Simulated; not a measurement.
A first try at an SCF with error handling of ScBPd3, space group Pm-3m, using the program, Python API.

Script `scbpd3.py`:
```python
"""Refuse a result for ScBPd3 that has doubts or was not closed by its thresholds."""

import warnings

import dft as az


def main() -> None:
    scbpd3 = (
        az.Lattice.from_parameters(4.23496, 4.23496, 4.23496, alpha=90, beta=90, gamma=90)
        .space_group(123, hermann_mauguin="P4/mmm")
        .atom("Sc", (0.0, 0.0, 0.0))
        .atom("B", (0.5, 0.5, 0.5))
        .atom("Pd", (0.5, 0.0, 0.5))
        .atom("Pd", (0.0, 0.0, 0.0))
    )

    setup = (
        scbpd3.calculation()
        .functional(az.Functional.PBE)
        .pseudopotentials("paw")
        .basis(420)
        .kpoints(5, 5, 5, center="gamma")
        .occupations("cold", width=0.05)
        .scf(max_iterations=60)
    )

    with warnings.catch_warnings(record=True) as caught:
        warnings.simplefilter("always")
        out = setup.forces().stress().run()
    for item in caught:
        if issubclass(item.category, (az.RunWarning, az.DeckWarning)):
            print(item.category.__name__, "-", str(item.message)[:120])
    summary = out.report
    doubts = summary["published_state_doubts"]
    if doubts or summary.get("closed_by") != "deck_thresholds":
        print("rejected:", doubts, summary.get("closed_by"))
    else:
        print(f"accepted: F = {summary['free_energy_ev']:.5f} eV")


if __name__ == "__main__":
    main()
```

Running `python scbpd3.py` prints:
```text
Traceback (most recent call last):
  File "scbpd3.py", line 43, in <module>
    main()
    ~~~~^^
  File "scbpd3.py", line 30, in main
    out = setup.forces().stress().run()
  ...
dft.RefusalError: atoms 0 (Sc) and 4 (Pd) coincide: fractional positions [0.0, 0.0, 0.0] and [0.0, 0.0, 0.0] are 0.00e0 Å apart, within the symmetry tolerance 1e-5 (fractional) on every axis — remove the duplicate or separate the sites (indices count the expanded atom list at the failing check: the typed cell's during the `space_group:` round-trip, otherwise the final one with `supercell:` and `defects:` applied)
```
(Library frames cut from the traceback.)

Find the fault and give the corrected script.

The fault: two atoms stand on one site, or all but. Mended:

```diff
--- before
+++ after
@@ -9,8 +9,7 @@
     scbpd3 = (
-        az.Lattice.from_parameters(4.23496, 4.23496, 4.23496, alpha=90, beta=90, gamma=90)
-        .space_group(123, hermann_mauguin="P4/mmm")
+        az.Lattice.cubic(4.23496)
+        .space_group(221)
         .atom("Sc", (0.0, 0.0, 0.0))
         .atom("B", (0.5, 0.5, 0.5))
-        .atom("Pd", (0.5, 0.0, 0.5))
-        .atom("Pd", (0.0, 0.0, 0.0))
+        .atom("Pd", (0.0, 0.5, 0.5))
     )
```

With that change:

```console
$ python scbpd3.py
accepted: F = -23212.97416 eV
```

Absolute energies stand on the zero of these potentials, so only differences at equal settings mean something. A total without «per atom» is that of the cell as typed. Spin is left out of this run. For a metal this k-point mesh is coarse: on a finer one energies can move by several to tens of meV an atom and pressures by half a GPa or more, differences at one mesh by less. This cell is a computed structure, which may not be the phase found in nature. It ran for 1.7 s on 1 thread of Arm Neoverse V2, on a shared host, peak memory 0.39 GiB.
